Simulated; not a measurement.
**YCo5: magnetic states**

The task, for YCo5: compare magnetic states.

Program: an electronic-structure code. Level of theory: DFT PBE+U, scalar-relativistic, plane waves, PAW. These are calculated values, not measurements.

### 1 The system as given

It takes space group P6/mmm (No. 191, hexagonal). Conventional cell: a = 4.945 Å, b = 4.945 Å, c = 3.968 Å, α = 90.00°, β = 90.00°, γ = 120.00°. Y (site symmetry 6/mmm) is surrounded by 18 Co at 2.85 to 3.17 Å. Co (site symmetry -6m2) is surrounded by 6 Co at 2.44 Å. Co (site symmetry mmm) has 8 Co at 2.44 to 2.47 Å as nearest neighbours.

As a file:

```
CELL_PARAMETERS angstrom
4.94500 0.00000 0.00000
-2.47250 4.28250 0.00000
0.00000 0.00000 3.96800
ATOMIC_POSITIONS crystal
Y 0.00000 0.00000 0.00000
Co 0.33333 0.66667 0.00000
Co 0.66667 0.33333 0.00000
Co 0.50000 0.00000 0.50000
Co 0.50000 0.50000 0.50000
Co 0.00000 0.50000 0.50000
```

The structure rests on an entry of the Crystallography Open Database; cell or positions may have been set otherwise for this series.

### 2 Single point: YCo5, moments −+++++

Input file input.yaml:

```yaml
crystal:
  lattice:
    - [4.945, 0.0, 0.0]
    - [-2.4725, 4.2824956217, 0.0]
    - [0.0, 0.0, 3.968]
  atoms:
    - { symbol: "Y", position: [0.0, 0.0, 0.0], spin: -0.3 }
    - { symbol: Co, position: [0.3333333333, 0.6666666667, 0.0], spin: 1.6 }
    - { symbol: Co, position: [0.6666666667, 0.3333333333, 0.0], spin: 1.6 }
    - { symbol: Co, position: [0.5, 0.0, 0.5], spin: 1.6 }
    - { symbol: Co, position: [0.5, 0.5, 0.5], spin: 1.6 }
    - { symbol: Co, position: [0.0, 0.5, 0.5], spin: 1.6 }
magnetization:
  spin_polarized: true
scf:
  occupations: { method: gaussian, width: 0.05 }
output:
  forces: true
  stress: true
  populations: true
  write_density: true
  write_potential: true
  elf: true
  volumetric_format: npy
hamiltonian:
  hubbard: { sites: [{ species: Co, l: d, u_eff: 1.0 }] }
  xc: pbe
kpoints:
  mp_grid: { grid: [12, 12, 14] }
```

Run with:

```sh
> dft run input.yaml --threads 4 --pin off --max-ram 8192MiB --backend cpu --events-out ev --progress --plain --runs-dir out
```

Output:

```text
Warning: RAYON_NUM_THREADS=4 ignored (pool sized by the plan → 4); use --threads N
Y: projections on atomic orbitals take those of the free atom [Ar 3d10] 4s2 4p6 4d1 5s2, of charge +0.00 (hamiltonian.pseudopotentials.projection_atoms); the dataset's partial waves leave at most 3.7e-6 of an orbital's norm unspanned inside its sphere
Co: projections on atomic orbitals take those of the free atom [Ne] 3s2 3p6 3d7 4s2, of charge +0.00 (hamiltonian.pseudopotentials.projection_atoms); the dataset's partial waves leave at most 1.4e-6 of an orbital's norm unspanned inside its sphere
Engine: dft, x86_64-unknown-linux-gnu
Pseudopotentials: kind: paw
Pseudopotential: Y, paw, valence charge 11, recommended cutoff 420 eV (normal), Y.paw
Pseudopotential: Co, paw, valence charge 17, recommended cutoff 420 eV (normal), Co.paw
Functional definition: PBE
  parameter kappa = 0.804
  parameter beta = 0.06672455060314922
  exchange = pbe_x(kappa = kappa, mu = beta*pi^2/3)
  correlation = pbe_c(beta = beta)
Crystal: 6 atoms, lattice volume = 84.030 Å³
Basis set: ecut = 420 eV, 1675 PW (Γ), exchange–correlation on 72×72×54 points (8 copies of the dense FFT grid, shifted against one another)
Bands: 63, of which v1, the nominal top of the filled ones, is band 48 counted from 1 (47 counted from 0)
Symmetry: 24 space group operations
Space group: P6/mmm (ITA 191), of the structure as read, at distance tolerance 4.4e-5 Å
Magnetic group: BNS 191.233 (UNI 1463), of the structure as read, at distance tolerance 4.4e-5 Å
k-points: 152 of 2016
Non-local potential: Y, projectors of the file, l = 0: 3, l = 1: 2, l = 2: 2, l = 3: 1
Non-local potential: Co, projectors of the file, l = 0: 3, l = 1: 2, l = 2: 3, l = 3: 1
PAW form: soft (Blöchl's): semilocal exchange-correlation on the pseudo side does not see the compensation charge
PAW one-centre angular grid: Y, 590 points (default); XC on 64 Gauss nodes
PAW one-centre angular grid: Co, 590 points (default); XC on 64 Gauss nodes
Initial density: superposition of atomic densities (chi_scale 0.1, normalization cell, long waves kept (reshape's long-wave potential 0.00 eV rms))
Starting moments: Σ|m| = 8.3 μB on 6 of 6 sites
Initial wavefunctions: pseudopotential atomic-orbital guess
Functional: x = pbe(κ = 0.804, μ = 0.2195149727645171), c = pbe(β = 0.06672455060314922)
SCF iter   1: F=—  HF=-29476.456625 eV  |F-HF|=—  |Δ(HF+E_count)|=         —  Δρ=7.64e-2 (↑1.70e-2 ↓7.64e-2)  dr2=4.42e0  dr2_m=9.73e-1  M=7.409 μB ∫|m|=8.213 μB  β_m=0.30  ethr=3.10e-3  ⟨swp⟩=5.3  Hψ=58318  notcnv=0  defer=61
preconditioner: auto → Kerker (q_TF=auto, 2.790 Å⁻¹)  [metal: Δε(μ)=0.001 eV  Ē_g=8.504 eV  σ=0.050 eV  W_gap=0.01  n_scr=26 (ndim 8)  ℏωp=29.8 eV  f_vac=0.000  D(μ)=11.69/eV (n_scr^D=186)]
spin=Collinear: Kerker preconditioning applied to the charge; magnetization (m = ρ↑ − ρ↓) channel mixes plain (no charge-response kernel on spin).
SCF iter   2: F=—  HF=-29476.777224 eV  |F-HF|=—  |Δ(HF+E_count)|=   3.21e-1  Δρ=1.18e-1 (↑3.24e-2 ↓1.18e-1)  dr2=1.43e1  dr2_m=1.97e0  M=7.344 μB ∫|m|=8.212 μB  β_m=0.30  ethr=3.10e-3  ⟨swp⟩=2.2  Hψ=31264  notcnv=0  defer=1809
SCF iter   3: F=—  HF=-29476.519607 eV  |F-HF|=—  |Δ(HF+E_count)|=   2.58e-1  Δρ=5.25e-2 (↑1.71e-2 ↓5.25e-2)  dr2=2.46e0  dr2_m=6.49e-1  M=7.250 μB ∫|m|=8.337 μB  β_m=0.30  ethr=3.10e-3  ⟨swp⟩=2.0  Hψ=24077  notcnv=0  defer=1809
SCF iter   4: F=—  HF=-29476.502324 eV  |F-HF|=—  |Δ(HF+E_count)|=   1.73e-2  Δρ=2.36e-2 (↑1.46e-2 ↓2.36e-2)  dr2=5.07e-1  dr2_m=2.36e-1  M=7.318 μB ∫|m|=8.529 μB  β_m=1.00  ethr=2.56e-3  ⟨swp⟩=2.0  Hψ=24140  notcnv=0  defer=1681
SCF iter   5: F=—  HF=-29476.482572 eV  |F-HF|=—  |Δ(HF+E_count)|=   1.98e-2  Δρ=3.22e-2 (↑1.23e-2 ↓3.22e-2)  dr2=9.14e-1  dr2_m=2.02e-1  M=7.327 μB ∫|m|=8.847 μB  β_m=0.30  ethr=5.28e-4  ⟨swp⟩=2.2  Hψ=31557  notcnv=0  defer=1816
SCF iter   6: F=—  HF=-29476.483692 eV  |F-HF|=—  |Δ(HF+E_count)|=   1.12e-3  Δρ=8.65e-3 (↑8.65e-3 ↓5.96e-3)  dr2=4.00e-2  dr2_m=3.07e-2  M=7.334 μB ∫|m|=8.933 μB  β_m=1.00  ethr=5.28e-4  ⟨swp⟩=2.0  Hψ=23103  notcnv=0  defer=1800
SCF iter   7: F=—  HF=-29476.494529 eV  |F-HF|=—  |Δ(HF+E_count)|=   1.08e-2  Δρ=8.37e-3 (↑2.21e-3 ↓8.37e-3)  dr2=3.15e-2  dr2_m=2.02e-2  M=7.352 μB ∫|m|=9.081 μB  β_m=0.30  ethr=4.16e-5  ⟨swp⟩=2.0  Hψ=27095  notcnv=0  defer=1805
SCF iter   8: F=—  HF=-29476.529566 eV  |F-HF|=—  |Δ(HF+E_count)|=   3.50e-2  Δρ=7.78e-3 (↑1.90e-3 ↓7.78e-3)  dr2=2.75e-2  dr2_m=1.77e-2  M=7.384 μB ∫|m|=9.146 μB  β_m=0.30  ethr=3.28e-5  ⟨swp⟩=2.0  Hψ=27330  notcnv=0  defer=1809
SCF iter   9: F=—  HF=-29476.547775 eV  |F-HF|=—  |Δ(HF+E_count)|=   1.82e-2  Δρ=7.40e-3 (↑2.21e-3 ↓7.40e-3)  dr2=2.95e-2  dr2_m=1.60e-2  M=7.399 μB ∫|m|=9.188 μB  β_m=0.30  ethr=2.87e-5  ⟨swp⟩=2.0  Hψ=19414  notcnv=0  defer=1809
SCF iter  10: F=—  HF=-29476.555009 eV  |F-HF|=—  |Δ(HF+E_count)|=   7.23e-3  Δρ=3.23e-3 (↑3.23e-3 ↓3.21e-3)  dr2=1.34e-3  dr2_m=7.59e-3  M=7.406 μB ∫|m|=9.209 μB  β_m=1.00  ethr=2.87e-5  ⟨swp⟩=1.6  Hψ=18686  notcnv=0  defer=1809
[... 3 lines left out ...]
spin-set hold released at iteration 12 (site moments contracting): the magnetisation degrees of freedom join the quasi-Newton model from the next iteration; the mixer history was flushed
[... 7 lines left out ...]
SCF iter  20: F=—  HF=-29476.579557 eV  |F-HF|=—  |Δ(HF+E_count)|=   5.65e-6  Δρ=1.69e-4 (↑4.24e-5 ↓1.69e-4)  dr2=2.75e-5  dr2_m=3.83e-6  M=7.443 μB ∫|m|=9.361 μB  β_m=0.86  ethr=9.77e-8  ⟨swp⟩=1.7  Hψ=21031  notcnv=0  defer=1792
SCF iter  21: F=—  HF=-29476.579556 eV  |F-HF|=—  |Δ(HF+E_count)|=   1.03e-6  Δρ=7.09e-5 (↑1.54e-5 ↓7.09e-5)  dr2=4.71e-6  dr2_m=6.81e-7  M=7.443 μB ∫|m|=9.361 μB  β_m=0.93  ethr=2.86e-8  ⟨swp⟩=1.4  Hψ=18166  notcnv=0  defer=1792
SCF iter  22: F=—  HF=-29476.579556 eV  |F-HF|=—  |Δ(HF+E_count)|=   2.40e-8  Δρ=4.64e-5 (↑8.98e-6 ↓4.64e-5)  dr2=2.31e-6  dr2_m=2.76e-7  M=7.444 μB ∫|m|=9.361 μB  β_m=0.81  ethr=4.91e-9  ⟨swp⟩=1.2  Hψ=17609  notcnv=0  defer=1792
SCF iter  23: F=-29476.579555 eV  HF=-29476.579555 eV  |F-HF|=4.59e-8  |Δ(HF+E_count)|=   5.42e-8  Δρ=5.16e-6 (↑3.48e-6 ↓5.16e-6)  dr2=4.16e-8  dr2_m=1.07e-9  M=7.444 μB ∫|m|=9.361 μB  ethr=1.04e-10  ⟨swp⟩=11.6  Hψ=118585  notcnv=0
SCF 1 converged in 23 iterations: F = -29476.579555 eV  dr2 = 4.16e-8
Symmetry: 8 space group operations
k-points: 344 of 2016
Initial density: read from a saved state, or passed on in memory by an earlier SCF of this step, an earlier step, the calling program or the single point that the run made first
Starting moments: Σ|m| = 8.3 μB on 6 of 6 sites; this step starts from the density that it was given
Initial wavefunctions: those read from a saved state, or passed on in memory by an earlier step or the calling program
iter 1 solved again at ethr=4.34e-11 eV; its pass at ethr=1.04e-6 eV (dr2=4.16e-8 eV) is discarded
SCF iter   1: F=—  HF=-29476.579555 eV  |F-HF|=—  |Δ(HF+E_count)|=         —  Δρ=5.16e-6 (↑3.48e-6 ↓5.16e-6)  dr2=4.16e-8  dr2_m=1.07e-9  M=7.444 μB ∫|m|=9.361 μB  ethr=4.34e-11  ⟨swp⟩=1.0  Hψ=172983  notcnv=0
preconditioner: auto → Kerker (q_TF=auto, 2.790 Å⁻¹)  [metal: Δε(μ)=0.001 eV  Ē_g=8.597 eV  σ=0.050 eV  W_gap=0.01  n_scr=26 (ndim 8)  ℏωp=29.8 eV  f_vac=0.000  D(μ)=10.18/eV (n_scr^D=148)]
spin=Collinear: Kerker preconditioning applied to the charge; magnetization (m = ρ↑ − ρ↓) channel mixes plain (no charge-response kernel on spin).
SCF iter   2: F=—  HF=-29476.579556 eV  |F-HF|=—  |Δ(HF+E_count)|=   5.28e-7  Δρ=1.14e-4 (↑2.24e-5 ↓1.14e-4)  dr2=1.33e-5  dr2_m=1.76e-6  M=7.443 μB ∫|m|=9.361 μB  β_m=0.30  ethr=4.34e-11  ⟨swp⟩=4.0  Hψ=103934  notcnv=0
SCF iter   3: F=—  HF=-29476.579558 eV  |F-HF|=—  |Δ(HF+E_count)|=   1.61e-6  Δρ=2.66e-4 (↑4.87e-5 ↓2.66e-4)  dr2=6.82e-5  dr2_m=9.31e-6  M=7.444 μB ∫|m|=9.361 μB  β_m=0.20  ethr=4.34e-11  ⟨swp⟩=3.0  Hψ=99877  notcnv=0  recentre
SCF iter   4: F=—  HF=-29476.579556 eV  |F-HF|=—  |Δ(HF+E_count)|=   2.12e-6  Δρ=1.14e-5 (↑3.14e-6 ↓1.14e-5)  dr2=2.04e-7  dr2_m=2.05e-8  M=7.443 μB ∫|m|=9.361 μB  β_m=0.22  ethr=4.34e-11  ⟨swp⟩=3.0  Hψ=84852  notcnv=0
SCF iter   5: F=-29476.579555 eV  HF=-29476.579555 eV  |F-HF|=1.74e-8  |Δ(HF+E_count)|=   1.33e-8  Δρ=1.87e-6 (↑1.87e-6 ↓1.79e-6)  dr2=1.97e-8  dr2_m=5.09e-10  M=7.443 μB ∫|m|=9.361 μB  ethr=4.34e-11  ⟨swp⟩=1.0  Hψ=98984  notcnv=0
SCF 2 converged in 5 iterations: F = -29476.579555 eV  dr2 = 1.97e-8
SCF converged after 23 iterations
Magnetization: 7.4436 μB (51.7218 up, 44.2782 down)
Absolute magnetization: 9.3628 μB (∫|ρ↑−ρ↓|, with the PAW one-centre terms)
Spin contamination: 0.4270 ħ² per cell (⟨S²⟩ above its minimum at these occupations)
Per-site moments (μB) at R_I (Å): [(-0.22858062217397693, 1.1776862959694314), (1.6407915694629625, 1.0082235927256165), (1.640791569462962, 1.0082235927256165), (1.697415465543057, 1.0082235927256165), (1.6974154655430582, 1.0082235927256165), (1.6974154655430582, 1.0082235927256165)]
Free energy (F): -29476.579555 eV
Harris-Foulkes:  -29476.579555 eV  (|F-HF|=4.59e-8)
Internal energy: -29476.566829 eV  (E = F + TS)
E sigma→0 (E₀):  -29476.573192 eV
Entropy (-TS):   -0.012726 eV (-2.121 meV/atom)
Fermi energy:    15.690182 eV
--- Per-component energies (eV) ---
  E_band       = -1530.801445
  E_kinetic    = 2575.503491
  E_local      = -17845.216693  (includes V_loc(G=0)·N_el)
  E_nonlocal   = 2324.822341
  E_hartree    = 7578.090337
  E_xc         = -967.891389
  E_vxc        = -1224.224965  (∫ρ·V_xc dr)
  E_hubbard    = 3.403725  (on-site DFT+U / exact-exchange correction)
  E_vhub       = -12.746696  (the Hubbard potential's part of the band-sum identity)
  E_paw        = -10405.990138  (= ΣΔE_a)
  E_vpaw       = -2505.148749  (= ΣTr[D̂ρ^β])
  E_aug_tail   = 0.000474  (compensation charges beyond the density's cutoff)
  E_ewald      = -12739.288976
  E_smearing   = -0.012726  (= −TS)
  E_closure    = 0.000000  (closes the sum)
  Σ components = -29476.579555   (vs F -29476.579555, Δ=0.00e0)
--- Forces (eV/Å), atoms counted from 1 ---
  atom   1  Y      0.00000000     0.00000000     0.00000000
  atom   2  Co     0.00000000     0.00000000     0.00000000
  atom   3  Co     0.00000000     0.00000000     0.00000000
  atom   4  Co    -0.00000000    -0.00000000     0.00000000
  atom   5  Co    -0.00000000     0.00000000     0.00000000
  atom   6  Co    -0.00000000     0.00000000     0.00000000
  max |Σ_I F_I| component: 5.05e-29 eV/Å
--- Stress (GPa, compression-positive) ---
       -0.549860       0.000000       0.000000
        0.000000      -0.549860       0.000000
        0.000000       0.000000      -1.175128
  P = ⅓ Tr σ = -0.7583 GPa (-7.583 kbar)
--- Band table (eV; the first three rows and the last of 304) ---
  k-point 0 ↑: bands = ["-80.3249", "-80.2900", "-80.2900", "-80.1858", "-80.1847", "-43.7657", "-43.7136", "-43.6315", "-43.6095", "-43.6095", "-43.5628", "-43.5628", "-43.4817", "-43.4766", "-43.4766", "-43.4572", "-43.3833", "-43.3833", "-43.3439", "-43.3439", "-26.1931", "-6.2353", "-6.2353", "-6.2142", "7.7994", "10.3138", "11.3421", "11.3421", "11.5866", "11.5866", "11.6354", "11.7060", "11.8037", "11.8037", "12.2369", "12.5684", "12.5684", "12.9856", "12.9856", "13.1800", "13.1800", "13.2939", "13.3431", "13.6603", "13.6603", "14.0098", "14.0098", "14.7647", "14.7874", "14.7874", "16.5342", "16.7210", "16.7210", "17.1082", "17.6166", "18.0925", "18.0925", "19.8358", "19.8358", "23.5249", "23.8222", "23.8222", "26.1303"]
  k-point 1 ↑: bands = ["-80.3246", "-80.2900", "-80.2900", "-80.1858", "-80.1849", "-43.7619", "-43.7224", "-43.6226", "-43.6092", "-43.6092", "-43.5650", "-43.5650", "-43.4817", "-43.4763", "-43.4763", "-43.4611", "-43.3810", "-43.3810", "-43.3445", "-43.3445", "-26.1928", "-6.2348", "-6.2348", "-6.2206", "7.8554", "10.3323", "11.3605", "11.3605", "11.4828", "11.5498", "11.5498", "11.7229", "11.8208", "11.8208", "12.4246", "12.6131", "12.6131", "12.9016", "12.9016", "13.2693", "13.2793", "13.2793", "13.3411", "13.6616", "13.6616", "14.0186", "14.0186", "14.7291", "14.7291", "14.7647", "16.5351", "16.6451", "16.6930", "16.6930", "17.9291", "17.9368", "17.9368", "20.0599", "20.0599", "23.7465", "23.7620", "23.7620", "25.9416"]
  k-point 2 ↑: bands = ["-80.3238", "-80.2900", "-80.2900", "-80.1860", "-80.1855", "-43.7510", "-43.7413", "-43.6083", "-43.6083", "-43.6034", "-43.5709", "-43.5709", "-43.4817", "-43.4754", "-43.4754", "-43.4724", "-43.3750", "-43.3750", "-43.3464", "-43.3464", "-26.1918", "-6.2386", "-6.2337", "-6.2337", "8.0214", "10.3846", "11.2289", "11.4134", "11.4134", "11.4609", "11.4609", "11.7683", "11.8708", "11.8708", "12.7176", "12.7176", "12.7805", "12.7838", "12.7838", "13.1988", "13.3353", "13.4427", "13.4427", "13.6659", "13.6659", "14.0519", "14.0519", "14.5650", "14.5650", "14.7647", "15.8717", "16.5371", "16.6086", "16.6086", "17.6136", "17.6136", "18.3399", "20.5821", "20.5821", "23.5793", "23.5793", "24.2509", "25.0810"]
  k-point 151 ↓: bands = ["-78.2460", "-78.2460", "-78.2306", "-78.2080", "-78.2080", "-41.7024", "-41.7024", "-41.6344", "-41.6135", "-41.6135", "-41.5532", "-41.5255", "-41.5255", "-41.4917", "-41.4807", "-41.4807", "-41.4740", "-41.4519", "-41.4519", "-41.4326", "-26.3377", "-6.5079", "-6.4410", "-6.4410", "11.4104", "11.4104", "11.8174", "11.8174", "12.6449", "12.7861", "13.5827", "13.6033", "13.6033", "13.7642", "13.7642", "14.0600", "14.0600", "14.3149", "14.3633", "14.4560", "14.4560", "15.1745", "15.1745", "15.2812", "15.7069", "15.7382", "15.9832", "15.9832", "16.3558", "16.4176", "16.4176", "17.1083", "17.1083", "17.1148", "17.8025", "19.7142", "19.7142", "19.9537", "19.9537", "20.9274", "25.3899", "25.3899", "25.4590"]
Occupation matrices written to <dir>
--- Löwdin populations: 6 sites ---
  site symbol       q [e]    m [muB]
     0      Y     11.1420    -0.5805
     1     Co     16.7587     1.6450
     2     Co     16.7587     1.6450
     3     Co     16.7638     1.6951
     4     Co     16.7638     1.6951
     5     Co     16.7638     1.6951
  spilling = 0.010928 (of n_electrons = 96.000000)
```

Run time: 61 s. Hardware: 4 threads of Intel Xeon Platinum 8559C (Emerald Rapids), shared host; peak memory 2.9 GiB.

Per atom:

| atom | moment in the atom's sphere (μB) | Löwdin electrons |
| --- | --- | --- |
| Y1 | -0.23 | 11.14 |
| Co2 | 1.64 | 16.76 |
| Co3 | 1.64 | 16.76 |
| Co4 | 1.70 | 16.76 |
| Co5 | 1.70 | 16.76 |
| Co6 | 1.70 | 16.76 |

The Löwdin counts miss 1.05 of the 96 electrons, which the atomic orbitals do not span, so they are no charges.

Density in a lattice plane of the grid's cell (edges 4.94 and 4.94 Å, at 0.000 of the third edge), which holds Y and Co.

Values in e/Å³, 12 rows by 12 columns:
```
 3.58  1.91  0.40  0.19  0.25  0.31  0.32  0.23  0.20  0.40  1.89  3.57
 1.27  0.40  0.20  0.34  1.08  1.86  0.95  0.32  0.21  0.39  1.23  1.89
 0.24  0.19  0.34  2.30 13.75 12.39  1.98  0.33  0.19  0.23  0.39  0.40
 0.19  0.25  1.08 13.75 48.40 14.42  1.12  0.25  0.19  0.19  0.21  0.20
 0.20  0.31  1.86 12.39 14.42  2.31  0.35  0.21  0.25  0.33  0.32  0.23
 0.22  0.32  0.95  1.98  1.12  0.35  0.23  0.35  1.12  1.98  0.95  0.32
 0.20  0.23  0.32  0.33  0.25  0.21  0.35  2.31 14.42 12.39  1.86  0.31
 0.19  0.20  0.21  0.19  0.19  0.25  1.12 14.42 48.40 13.75  1.08  0.25
 0.24  0.40  0.39  0.23  0.19  0.33  1.98 12.39 13.75  2.30  0.34  0.19
 1.27  1.89  1.23  0.39  0.21  0.32  0.95  1.86  1.08  0.34  0.20  0.40
 3.58  3.57  1.89  0.40  0.20  0.23  0.32  0.31  0.25  0.19  0.40  1.91
 3.12  3.58  1.27  0.24  0.19  0.20  0.22  0.20  0.19  0.24  1.27  3.58
```
Columns run along the first of these edges and rows up along the second, over one cell in 12 and 12 even steps from the bottom left corner. Atoms in the plane (fractional): Y at (0.00, 0.00), Co at (0.33, 0.67), Co at (0.67, 0.33).

ELF in the same plane.

Ten even steps from '0' (0.12) to '9' (0.97):
```
578740011211112110158875
887410011000001100268887
863000100010000100157888
310000012332100100135666
000100247874100100001211
011102589984101110000000
221013799962001211100011
220014898620012221111112
210013554200122100000012
210001111001210011110001
221000000122100245531001
221111112221002689841002
211000111210026999731012
000000001110148998520111
011210000100147874200100
366653100100123321000001
888875100100001000100036
878886200110000011001478
557885101121111211004787
247873001222222210037874
```
Columns run along the first of these edges and rows up along the second, over one cell in 24 and 20 even steps from the bottom left corner. Atoms in the plane (fractional): Y at (0.00, 0.00), Co at (0.33, 0.67), Co at (0.67, 0.33).

Both are smooth fields of the valence electrons: close to the nuclei they are not physical.

Spin density (up less down) in a lattice plane of the grid's cell (edges 4.94 and 4.94 Å, at 0.000 of the third edge), which holds Y and Co.

Ten even steps from '0' (-0.04 e/Å³) to '9' (5.71 e/Å³):
```
000000000000000000000000
000000000000000000000000
000000000000000000000000
000000000000000000000000
000000012321000000000000
000000148731000000000000
000000379620000000000000
000001243100000000000000
000000110000000000000000
000000000000000000000000
000000000000000001100000
000000000000000134210000
000000000000002697300000
000000000000013784100000
000000000000012321000000
000000000000000000000000
000000000000000000000000
000000000000000000000000
000000000000000000000000
000000000000000000000000
```
Columns run along the first of these edges and rows up along the second, over one cell in 24 and 20 even steps from the bottom left corner. Atoms in the plane (fractional): Y at (0.00, 0.00), Co at (0.33, 0.67), Co at (0.67, 0.33).

### 3 Single point

input.yaml, as its differences from that of step 2:

```diff
@@ -2,5 +2,5 @@
   lattice:
-    - [4.945, 0.0, 0.0]
-    - [-2.4725, 4.2824956217, 0.0]
-    - [0.0, 0.0, 3.968]
+    - [4.898, 0.0, 0.0]
+    - [-2.449, 4.2417924277, 0.0]
+    - [0.0, 0.0, 3.932]
   atoms:
@@ -20,6 +20,2 @@
   populations: true
-  write_density: true
-  write_potential: true
-  elf: true
-  volumetric_format: npy
 hamiltonian:
```

Run with:

```sh
> dft run input.yaml --threads 4 --pin off --max-ram 8192MiB --backend cpu --events-out ev --progress --plain --runs-dir out
```

Output (excerpt; [...] marks lines left out):

```text
Warning: RAYON_NUM_THREADS=4 ignored (pool sized by the plan → 4); use --threads N
Y: projections on atomic orbitals take those of the free atom [Ar 3d10] 4s2 4p6 4d1 5s2, of charge +0.00 (hamiltonian.pseudopotentials.projection_atoms); the dataset's partial waves leave at most 3.7e-6 of an orbital's norm unspanned inside its sphere
[...]
       -0.000000       3.535513       0.000000
        0.000000       0.000000       3.377313
  P = ⅓ Tr σ = 3.4828 GPa (34.828 kbar)
--- Band table (eV; the first three rows and the last of 304) ---
[...]
Occupation matrices written to <dir>
--- Löwdin populations: 6 sites ---
  site symbol       q [e]    m [muB]
     0      Y     11.1663    -0.5656
     1     Co     16.7554     1.6203
     2     Co     16.7554     1.6203
     3     Co     16.7647     1.6711
     4     Co     16.7647     1.6711
     5     Co     16.7647     1.6711
  spilling = 0.010717 (of n_electrons = 96.000000)
```

Run time: 55 s. Hardware: 4 threads of Intel Xeon Platinum 8559C (Emerald Rapids), shared host; peak memory 2.8 GiB.

By site:

| atom | moment in the atom's sphere (μB) | Löwdin electrons |
| --- | --- | --- |
| Y1 | -0.22 | 11.17 |
| Co2 | 1.62 | 16.76 |
| Co3 | 1.62 | 16.76 |
| Co4 | 1.67 | 16.76 |
| Co5 | 1.67 | 16.76 |
| Co6 | 1.67 | 16.76 |

The Löwdin counts miss 1.03 of the 96 electrons, which the atomic orbitals do not span, so they are no charges.

(Continued in part 2 of 3.)
